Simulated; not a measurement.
# HfSiO4: one candidate of a structure search, part 3 of 4

Aim: relax a trial structure of HfSiO4 and see where it ends, then test the end with a random kick.

DFT PBE, scalar-relativistic, plane waves, PAW. The steps go on from the part before.

### Step 4. Final relaxation

The end of the coarse run is made exact in the group found at a tolerance of 0.06 Å and reduced to its primitive cell, now 6 atoms.

The input, input.yaml:

```yaml
crystal:
  lattice:
    - [0.0, 4.1247612112, 4.1247612112]
    - [4.1247612112, 0.0, 4.1247612112]
    - [4.1247612112, 4.1247612112, 0.0]
  atoms:
    - { symbol: Hf, position: [0.0, 0.0, 0.0] }
    - { symbol: Si, position: [0.75, 0.75, 0.75] }
    - { symbol: O, position: [0.8642136331, 0.8642136331, 0.4073591007] }
    - { symbol: O, position: [0.8642136331, 0.4073591007, 0.8642136331] }
    - { symbol: O, position: [0.4073591007, 0.8642136331, 0.8642136331] }
    - { symbol: O, position: [0.8642136331, 0.8642136331, 0.8642136331] }
basis:
  ecutwfc: 420
kpoints:
  mp_grid: { grid: [6, 6, 6] }
hamiltonian:
  xc: pbe
scf:
  occupations: { method: gaussian, width: 0.02 }
output:
  forces: true
  stress: true
  eigenvalues: true
relax:
  adjacent_minimum: "off"
  f_tol: 0.01
  max_steps: 80
  cell: { stress_tol: 0.05 }
```

On the command line:

```bash
$ dft run input.yaml --threads 1 --pin off --max-ram 2560MiB --backend cpu --events-out ev --progress --plain --runs-dir out
```

Output:

```text
Warning: RAYON_NUM_THREADS=1 ignored (pool sized by the plan → 1); use --threads N
Engine: dft, x86_64-unknown-linux-gnu
Pseudopotentials: kind: paw
Pseudopotential: Hf, paw, valence charge 26, recommended cutoff 420 eV (normal), Hf.paw
Pseudopotential: Si, paw, valence charge 4, recommended cutoff 420 eV (normal), Si.paw
Pseudopotential: O, paw, valence charge 6, recommended cutoff 420 eV (normal), O.paw
Functional definition: PBE
  parameter kappa = 0.804
  parameter beta = 0.06672455060314922
  exchange = pbe_x(kappa = kappa, mu = beta*pi^2/3)
  correlation = pbe_c(beta = beta)
Crystal: 6 atoms, lattice volume = 140.355 Å³
Basis set: ecut = 420 eV, 2733 PW (Γ), exchange–correlation on 80×80×80 points (8 copies of the dense FFT grid, shifted against one another)
Bands: 33, of which v1, the nominal top of the filled ones, is band 27 counted from 1 (26 counted from 0)
Symmetry: 24 space group operations
Space group: F-43m (ITA 216), of the structure as read, at distance tolerance 5.2e-5 Å
k-points: 16 of 216 (time reversal used)
Non-local potential: Hf, projectors of the file, l = 0: 3, l = 1: 2, l = 2: 2, l = 3: 3
Non-local potential: Si, projectors of the file, l = 0: 2, l = 1: 2, l = 2: 2
Non-local potential: O, projectors of the file, l = 0: 2, l = 1: 2, l = 2: 1
PAW form: soft (Blöchl's): semilocal exchange-correlation on the pseudo side does not see the compensation charge
PAW one-centre angular grid: Hf, 590 points (default); XC on 64 Gauss nodes
PAW one-centre angular grid: Si, 110 points (default); XC on 64 Gauss nodes
PAW one-centre angular grid: O, 110 points (default); XC on 64 Gauss nodes
Initial density: superposition of atomic densities (neutral atoms: chi_scale 0, normalization atom), corrected by the library's trained network
Initial wavefunctions: pseudopotential atomic-orbital guess
Functional: x = pbe(κ = 0.804, μ = 0.2195149727645171), c = pbe(β = 0.06672455060314922)
SCF iter   1: F=—  HF=-18635.204756 eV  |F-HF|=—  |Δ(HF+E_count)|=         —  Δρ=1.68e-3  dr2=5.89e-3  ethr=1.77e-3  ⟨swp⟩=6.6  Hψ=2501  notcnv=0
preconditioner: auto → Resta (q_TF=auto, 2.327 Å⁻¹)  ε∞=2.9  [insulator: Δε(μ)=4.744 eV  Ē_g=16.490 eV  σ=0.020 eV  W_gap=1.00  n_scr=26 (ndim 8)  ℏωp=22.6 eV  f_vac=0.439  D(μ)=0.00/eV (n_scr^D=0)  ε∞_Penn≈2.9  vacuum switching on, ρ_ref=2.0e-2 e/Å³]
SCF iter   2: F=—  HF=-18635.207522 eV  |F-HF|=—  |Δ(HF+E_count)|=   2.77e-3  Δρ=7.74e-4  dr2=4.68e-4  ethr=1.09e-5  ⟨swp⟩=2.9  Hψ=1000  notcnv=0  defer=30
SCF iter   3: F=—  HF=-18635.208216 eV  |F-HF|=—  |Δ(HF+E_count)|=   6.94e-4  Δρ=4.28e-4  dr2=1.25e-4  ethr=8.66e-7  ⟨swp⟩=2.0  Hψ=995  notcnv=0  defer=30
SCF iter   4: F=—  HF=-18635.208530 eV  |F-HF|=—  |Δ(HF+E_count)|=   3.14e-4  Δρ=2.61e-4  dr2=8.25e-5  ethr=2.32e-7  ⟨swp⟩=2.0  Hψ=991  notcnv=0  defer=30
SCF iter   5: F=—  HF=-18635.208715 eV  |F-HF|=—  |Δ(HF+E_count)|=   1.84e-4  Δρ=3.10e-5  dr2=8.28e-7  ethr=1.53e-7  ⟨swp⟩=2.0  Hψ=856  notcnv=0  defer=30
SCF iter   6: F=—  HF=-18635.208715 eV  |F-HF|=—  |Δ(HF+E_count)|=   7.01e-7  Δρ=9.75e-6  dr2=8.62e-8  ethr=1.85e-10  ⟨swp⟩=9.7  Hψ=2613  notcnv=0
SCF iter   7: F=-18635.208715 eV  HF=-18635.208715 eV  |F-HF|=3.81e-8  |Δ(HF+E_count)|=   1.74e-7  Δρ=5.14e-6  dr2=3.44e-8  ethr=1.60e-10  ⟨swp⟩=5.1  Hψ=2145  notcnv=0
SCF 1 converged in 7 iterations: F = -18635.208715 eV  dr2 = 3.44e-8
relax step   1: F+E_penalty+E_count = -18635.20871515 eV  Δ(F+E_penalty+E_count) = +0.000e0 eV  max|allowed force component| = 1.797e-2 eV/Å  Δτ_max = 0.0000 Å  P = +0.256 GPa  Ω = 140.355 Å³  (7 SCF iters, dr2 threshold 1.00e-7 eV, accepted)
Crystal: 6 atoms, lattice volume = 140.654 Å³
Initial density: handed on by an earlier stage of this run
Initial wavefunctions: those handed on with the density
iter 1 solved again at ethr=5.70e-7 eV; its pass at ethr=3.10e-3 eV (dr2=3.08e-4 eV) is discarded
SCF iter   1: F=—  HF=-18635.208251 eV  |F-HF|=—  |Δ(HF+E_count)|=         —  Δρ=2.97e-4  dr2=2.72e-4  ethr=5.70e-7  ⟨swp⟩=2.1  Hψ=2383  notcnv=0
preconditioner: auto → Resta (q_TF=auto, 2.326 Å⁻¹)  ε∞=2.9  [insulator: Δε(μ)=4.757 eV  Ē_g=16.471 eV  σ=0.020 eV  W_gap=1.00  n_scr=26 (ndim 8)  ℏωp=22.6 eV  f_vac=0.442  D(μ)=0.00/eV (n_scr^D=0)  ε∞_Penn≈2.9]
SCF iter   2: F=—  HF=-18635.208173 eV  |F-HF|=—  |Δ(HF+E_count)|=   7.87e-5  Δρ=1.10e-4  dr2=3.40e-5  ethr=5.04e-7  ⟨swp⟩=2.4  Hψ=791  notcnv=0
SCF iter   3: F=—  HF=-18635.208365 eV  |F-HF|=—  |Δ(HF+E_count)|=   1.93e-4  Δρ=4.26e-5  dr2=5.46e-6  ethr=6.29e-8  ⟨swp⟩=2.0  Hψ=816  notcnv=0
SCF iter   4: F=—  HF=-18635.208362 eV  |F-HF|=—  |Δ(HF+E_count)|=   3.12e-6  Δρ=2.27e-5  dr2=1.84e-6  ethr=1.01e-8  ⟨swp⟩=2.0  Hψ=857  notcnv=0
SCF iter   5: F=—  HF=-18635.208361 eV  |F-HF|=—  |Δ(HF+E_count)|=   9.82e-7  Δρ=1.95e-5  dr2=4.53e-7  ethr=3.41e-9  ⟨swp⟩=2.9  Hψ=874  notcnv=0
SCF iter   6: F=-18635.208361 eV  HF=-18635.208361 eV  |F-HF|=8.84e-8  |Δ(HF+E_count)|=   2.01e-7  Δρ=4.55e-6  dr2=4.15e-8  ethr=3.02e-10  ⟨swp⟩=6.3  Hψ=2203  notcnv=0
SCF 2 converged in 6 iterations: F = -18635.208361 eV  dr2 = 4.15e-8
relax step   2: F+E_penalty+E_count = -18635.20836091 eV  Δ(F+E_penalty+E_count) = +3.542e-4 eV  max|allowed force component| = 1.136e-2 eV/Å  Δτ_max = 0.0008 Å  P = +0.024 GPa  Ω = 140.654 Å³  energy of the carried Pulay correction = -6.340e-4 eV  (6 SCF iters, dr2 threshold 1.63e-7 eV, accepted)
Crystal: 6 atoms, lattice volume = 140.670 Å³
iter 1 solved again at ethr=7.53e-9 eV; its pass at ethr=3.10e-3 eV (dr2=4.06e-6 eV) is discarded
SCF iter   1: F=—  HF=-18635.208133 eV  |F-HF|=—  |Δ(HF+E_count)|=         —  Δρ=4.71e-5  dr2=3.83e-6  ethr=7.53e-9  ⟨swp⟩=2.0  Hψ=2123  notcnv=0
preconditioner: auto → Resta (q_TF=auto, 2.326 Å⁻¹)  ε∞=2.9  [insulator: Δε(μ)=4.762 eV  Ē_g=16.475 eV  σ=0.020 eV  W_gap=1.00  n_scr=26 (ndim 8)  ℏωp=22.6 eV  f_vac=0.442  D(μ)=0.00/eV (n_scr^D=0)  ε∞_Penn≈2.9]
SCF iter   2: F=—  HF=-18635.208340 eV  |F-HF|=—  |Δ(HF+E_count)|=   2.07e-4  Δρ=2.06e-5  dr2=4.10e-7  ethr=7.09e-9  ⟨swp⟩=2.0  Hψ=896  notcnv=0
SCF iter   3: F=—  HF=-18635.208340 eV  |F-HF|=—  |Δ(HF+E_count)|=   1.30e-7  Δρ=7.62e-6  dr2=8.43e-8  ethr=7.59e-10  ⟨swp⟩=2.9  Hψ=916  notcnv=0
SCF iter   4: F=—  HF=-18635.208340 eV  |F-HF|=—  |Δ(HF+E_count)|=   4.55e-8  Δρ=2.91e-6  dr2=1.78e-8  ethr=1.56e-10  ⟨swp⟩=2.9  Hψ=962  notcnv=0
SCF iter   5: F=-18635.208340 eV  HF=-18635.208340 eV  |F-HF|=7.59e-9  |Δ(HF+E_count)|=   1.72e-8  Δρ=1.06e-6  dr2=3.02e-9  ethr=1.49e-11  ⟨swp⟩=4.0  Hψ=1824  notcnv=0
SCF 3 converged in 5 iterations: F = -18635.208340 eV  dr2 = 3.02e-9
relax step   3: F+E_penalty+E_count = -18635.20833954 eV  Δ(F+E_penalty+E_count) = +2.137e-5 eV  max|allowed force component| = 3.344e-3 eV/Å  Δτ_max = 0.0002 Å  P = +0.010 GPa  Ω = 140.670 Å³  energy of the carried Pulay correction = -6.679e-4 eV  (5 SCF iters, dr2 threshold 8.06e-9 eV, accepted)
Initial wavefunctions: pseudopotential atomic-orbital guess (no wavefunctions were taken with the density)
iter 1 solved again at ethr=6.94e-7 eV; its pass at ethr=3.10e-3 eV (dr2=3.75e-4 eV) is discarded
SCF iter   1: F=—  HF=-18635.208760 eV  |F-HF|=—  |Δ(HF+E_count)|=         —  Δρ=1.38e-5  dr2=3.89e-8  ethr=6.94e-7  ⟨swp⟩=3.1  Hψ=3938  notcnv=0
eigensolver tolerance schedule: the retry pair's looser diagonalisation over-reported the residual by 9634.95 of it (diagonalisation noise at an unbounded share of the residual, at the tolerance the schedule requests for it); recorded, not acted on — ethr = c·dr2/N_el stays at c = 1.0e-1
preconditioner: auto → Resta (q_TF=auto, 2.326 Å⁻¹)  ε∞=2.9  [insulator: Δε(μ)=4.764 eV  Ē_g=16.475 eV  σ=0.020 eV  W_gap=1.00  n_scr=26 (ndim 8)  ℏωp=22.6 eV  f_vac=0.442  D(μ)=0.00/eV (n_scr^D=0)  ε∞_Penn≈2.9]
SCF iter   2: F=—  HF=-18635.208968 eV  |F-HF|=—  |Δ(HF+E_count)|=   2.09e-4  Δρ=6.59e-6  dr2=9.97e-9  ethr=7.20e-11  ⟨swp⟩=3.1  Hψ=1165  notcnv=0
SCF iter   3: F=—  HF=-18635.208968 eV  |F-HF|=—  |Δ(HF+E_count)|=   1.04e-8  Δρ=2.10e-6  dr2=4.10e-9  ethr=1.85e-11  ⟨swp⟩=2.0  Hψ=896  notcnv=0
SCF iter   4: F=—  HF=-18635.208968 eV  |F-HF|=—  |Δ(HF+E_count)|=  6.55e-10  Δρ=7.52e-7  dr2=3.86e-10  ethr=7.60e-12  ⟨swp⟩=2.0  Hψ=896  notcnv=0
SCF iter   5: F=-18635.208968 eV  HF=-18635.208968 eV  |F-HF|=1.53e-10  |Δ(HF+E_count)|=  1.89e-10  Δρ=2.08e-7  dr2=5.76e-11  ethr=1.00e-12  ⟨swp⟩=2.8  Hψ=2062  notcnv=0
SCF 4 converged in 5 iterations: F = -18635.208968 eV  dr2 = 5.76e-11
relax step   4: F+E_penalty+E_count = -18635.20896835 eV  Δ(F+E_penalty+E_count) = -6.288e-4 eV  max|allowed force component| = 3.326e-3 eV/Å  Δτ_max = 0.0000 Å  P = +0.019 GPa  Ω = 140.670 Å³  stress off target by 1.86e-2 GPa  SCF on the basis re-selected at this cell (its energy is not comparable with the rows above)  (5 SCF iters)
basis re-selected at this cell: Δ(F+E_penalty+E_count) = -6.288e-4 eV, ΔP = +0.009 GPa vs the last step (what re-selecting the basis moved, of the pressure what is left beyond the Pulay correction that the steps carried, after the strain that the cell walked since its last selection, with what the two solves' SCF thresholds leave and, on support functions, any second-order correction that the steps lacked; it is no measure of the basis error at this ecutwfc). This SCF's stress stands 1.86e-2 GPa from its target on what of the cell is left free (relax.cell.stress_tol is 5.00e-2 GPa) and its largest allowed force component is 3.33e-3 eV/Å (relax.f_tol is 1.00e-2 eV/Å): within both
SCF converged after 5 iterations
Free energy (F): -18635.208968 eV
Harris-Foulkes:  -18635.208968 eV  (|F-HF|=1.53e-10)
Internal energy: -18635.208968 eV  (E = F + TS)
E sigma→0 (E₀):  -18635.208968 eV
Fermi energy:    3.095513 eV
--- Per-component energies (eV) ---
  E_band       = -578.869437
  E_kinetic    = 1170.656787
  E_local      = -11984.211394  (includes V_loc(G=0)·N_el)
  E_nonlocal   = -1026.142481
  E_hartree    = 5337.496127
  E_xc         = -649.861988
  E_vxc        = -688.603724  (∫ρ·V_xc dr)
  E_paw        = -8075.649879  (= ΣΔE_a)
  E_vpaw       = 1274.428591  (= ΣTr[D̂ρ^β])
  E_aug_tail   = 0.010118  (compensation charges beyond the density's cutoff)
  E_ewald      = -3407.506259
  E_smearing   = -0.000000  (= −TS)
  E_closure    = 0.000000  (closes the sum)
  Σ components = -18635.208968   (vs F -18635.208968, Δ=0.00e0)
--- Forces (eV/Å), atoms counted from 1 ---
  atom   1  Hf     0.00000000     0.00000000     0.00000000
  atom   2  Si     0.00000000     0.00000000     0.00000000
  atom   3  O     -0.00332577    -0.00332577     0.00332577
  atom   4  O     -0.00332577     0.00332577    -0.00332577
  atom   5  O      0.00332577    -0.00332577    -0.00332577
  atom   6  O      0.00332577     0.00332577     0.00332577
  max |Σ_I F_I| component: 4.68e-17 eV/Å
--- Stress (GPa, compression-positive) ---
        0.018577      -0.000000      -0.000000
       -0.000000       0.018577       0.000000
       -0.000000       0.000000       0.018577
  P = ⅓ Tr σ = 0.0186 GPa (0.186 kbar)
--- Band table (eV; the first three rows and the last of 16) ---
  k-point 0: bands = ["-59.1066", "-28.0278", "-28.0278", "-28.0278", "-17.1183", "-15.5427", "-15.5427", "-15.5427", "-9.0715", "-8.9553", "-8.9553", "-8.9553", "-8.9539", "-8.9539", "-8.9539", "-5.5803", "-2.9996", "-2.9996", "-2.9996", "-1.5523", "-1.5523", "-1.2786", "-1.2786", "-1.2786", "0.7106", "0.7106", "0.7106", "5.4772", "7.1722", "7.1722", "8.3495", "8.3495", "8.3495"]
  k-point 1: bands = ["-59.1066", "-28.0283", "-28.0278", "-28.0278", "-17.0735", "-15.6032", "-15.5417", "-15.5417", "-9.0575", "-8.9559", "-8.9559", "-8.9556", "-8.9553", "-8.9539", "-8.9539", "-5.5199", "-3.1386", "-3.0453", "-3.0453", "-1.5127", "-1.5127", "-1.1918", "-1.1800", "-1.1800", "0.5743", "0.5743", "0.7115", "5.7537", "7.2030", "7.2030", "7.9758", "8.3832", "8.3832"]
  k-point 2: bands = ["-59.1066", "-28.0294", "-28.0279", "-28.0279", "-16.9715", "-15.7361", "-15.5398", "-15.5398", "-9.0283", "-8.9611", "-8.9570", "-8.9570", "-8.9553", "-8.9539", "-8.9539", "-5.3864", "-3.3999", "-3.1246", "-3.1246", "-1.4910", "-1.4910", "-1.0438", "-0.8610", "-0.8610", "0.2269", "0.2269", "0.7129", "6.4685", "7.2593", "7.2593", "7.4337", "8.4579", "8.4579"]
  k-point 15: bands = ["-59.1066", "-28.0303", "-28.0283", "-28.0283", "-16.8166", "-15.9306", "-15.5354", "-15.5353", "-8.9823", "-8.9790", "-8.9586", "-8.9574", "-8.9563", "-8.9550", "-8.9545", "-5.2096", "-3.5084", "-3.3377", "-3.3058", "-1.4014", "-1.0521", "-0.9793", "-0.7333", "-0.5347", "-0.1572", "0.1569", "0.2851", "6.9006", "7.2022", "7.5932", "7.9893", "8.2681", "8.5199"]
--- Relaxed structure (3 steps of the walk, 3 accepted, 1 SCFs on fresh bases) ---
  F+E_penalty+E_count = -18635.20896835 eV   max|allowed force component| = 3.326e-3 eV/Å   (the final SCF, on the basis selected at the relaxed cell)
  cell:  # Å, volume = 140.6704 Å³
    - [-7.643058049343385e-35, 4.127853126365087, 4.127853126365087]
    - [4.127853126365087, 9.362746110445648e-34, 4.127853126365087]
    - [4.127853126365087, 4.127853126365087, 6.560291492353073e-34]
  atoms:
    - { symbol: Hf, position: [-1.5333039536104713e-20, 3.2856513291652597e-21, 8.76173687777403e-21] }
    - { symbol: Si, position: [0.7500000000000001, 0.7500000000000001, 0.7500000000000001] }
    - { symbol: O, position: [0.8641703972025728, 0.8641703972025728, 0.4074888083922815] }
    - { symbol: O, position: [0.8641703972025728, 0.4074888083922815, 0.8641703972025728] }
    - { symbol: O, position: [0.4074888083922815, 0.8641703972025728, 0.8641703972025728] }
    - { symbol: O, position: [0.8641703972025728, 0.8641703972025728, 0.8641703972025728] }
```

Wall time 32 s (1 thread of Intel Xeon at 2.70GHz, shared host); peak memory 0.42 GiB.

The steps of the relaxation:

| step | energy from step 1 (eV/cell) | largest force component (eV/Å) | pressure (GPa) | volume (Å³) |
| --- | --- | --- | --- | --- |
| 1 | 0.0000 | 0.0180 | 0.26 | 140.35 |
| 2 | 0.0004 | 0.0114 | 0.02 | 140.65 |
| 3 | 0.0004 | 0.0033 | 0.01 | 140.67 |
| 4 | -0.0003 | 0.0033 | 0.02 | 140.67 |

Step 1 is the start. Step 4 repeats the geometry before it on a plane-wave basis chosen anew for that cell, so its energy need not be comparable with the rows above.

Lengths and angles in the start's conventional setting:

|  | before | after | change |
| --- | --- | --- | --- |
| a (Å) | 8.250 | 8.256 | +0.1 % |
| b (Å) | 8.250 | 8.256 | +0.1 % |
| c (Å) | 8.250 | 8.256 | +0.1 % |
| volume (Å³/atom) | 23.39 | 23.45 | +0.2 % |
| shortest distance (Å) | 1.632 | 1.633 | 0.0 % |
| space group (0.01 Å) | F-43m | F-43m | same |

Forces and stress were held to the start's 24 operations: a distortion of lower symmetry was not tested.

### Step 5. Reference for the kick test

The input, input.yaml:

```yaml
crystal:
  lattice:
    - [0.0, 4.1278531264, 4.1278531264]
    - [4.1278531264, 4.1278531264, 0.0]
    - [-4.1278531264, 8.2557062527, -4.1278531264]
  atoms:
    - { symbol: Hf, position: [0.0, 0.0, 1.0] }
    - { symbol: Hf, position: [0.5, 0.5, 0.5] }
    - { symbol: Si, position: [0.125, 0.125, 0.625] }
    - { symbol: Si, position: [0.625, 0.625, 0.125] }
    - { symbol: O, position: [0.2962555958, 0.839574007, 0.5679148014] }
    - { symbol: O, position: [0.7962555958, 0.339574007, 0.0679148014] }
    - { symbol: O, position: [0.0679148014, 0.0679148014, 0.7962555958] }
    - { symbol: O, position: [0.5679148014, 0.5679148014, 0.2962555958] }
    - { symbol: O, position: [0.839574007, 0.2962555958, 0.5679148014] }
    - { symbol: O, position: [0.339574007, 0.7962555958, 0.0679148014] }
    - { symbol: O, position: [0.2962555958, 0.2962555958, 0.5679148014] }
    - { symbol: O, position: [0.7962555958, 0.7962555958, 0.0679148014] }
basis:
  ecutwfc: 420
kpoints:
  mp_grid: { grid: [4, 4, 4] }
hamiltonian:
  xc: pbe
scf:
  occupations: { method: gaussian, width: 0.1 }
  lower_state_search: "off"
output:
  forces: true
  stress: true
  eigenvalues: true
```

On the command line:

```bash
$ dft run input.yaml --threads 1 --pin off --max-ram 2560MiB --backend cpu --events-out ev --progress --plain --runs-dir out
```

Output, shortened:

```text
Warning: RAYON_NUM_THREADS=1 ignored (pool sized by the plan → 1); use --threads N
[...]
Pseudopotentials: kind: paw
Pseudopotential: Hf, paw, valence charge 26, recommended cutoff 420 eV (normal), Hf.paw
Pseudopotential: Si, paw, valence charge 4, recommended cutoff 420 eV (normal), Si.paw
Pseudopotential: O, paw, valence charge 6, recommended cutoff 420 eV (normal), O.paw
Functional definition: PBE
[...]
Crystal: 12 atoms, lattice volume = 281.341 Å³
[...]
  atom   5  O     -0.00342218    -0.00339344     0.00339344
  atom   6  O     -0.00342218    -0.00339344     0.00339344
  atom   7  O     -0.00339078     0.00339078    -0.00339078
  atom   8  O     -0.00339078     0.00339078    -0.00339078
[...]
--- Stress (GPa, compression-positive) ---
        0.018492      -0.000088       0.000088
       -0.000088       0.018492      -0.000088
        0.000088      -0.000088       0.018492
  P = ⅓ Tr σ = 0.0185 GPa (0.185 kbar)
--- Band table (eV; the first three rows and the last of 13) ---
[...]
```

It took 30 s on 1 thread of Intel Xeon at 2.70GHz, shared host; peak memory 0.56 GiB.

The cell holds 12 atoms, 2 times the relaxed one.

(Part 3 of 4 ends here.)
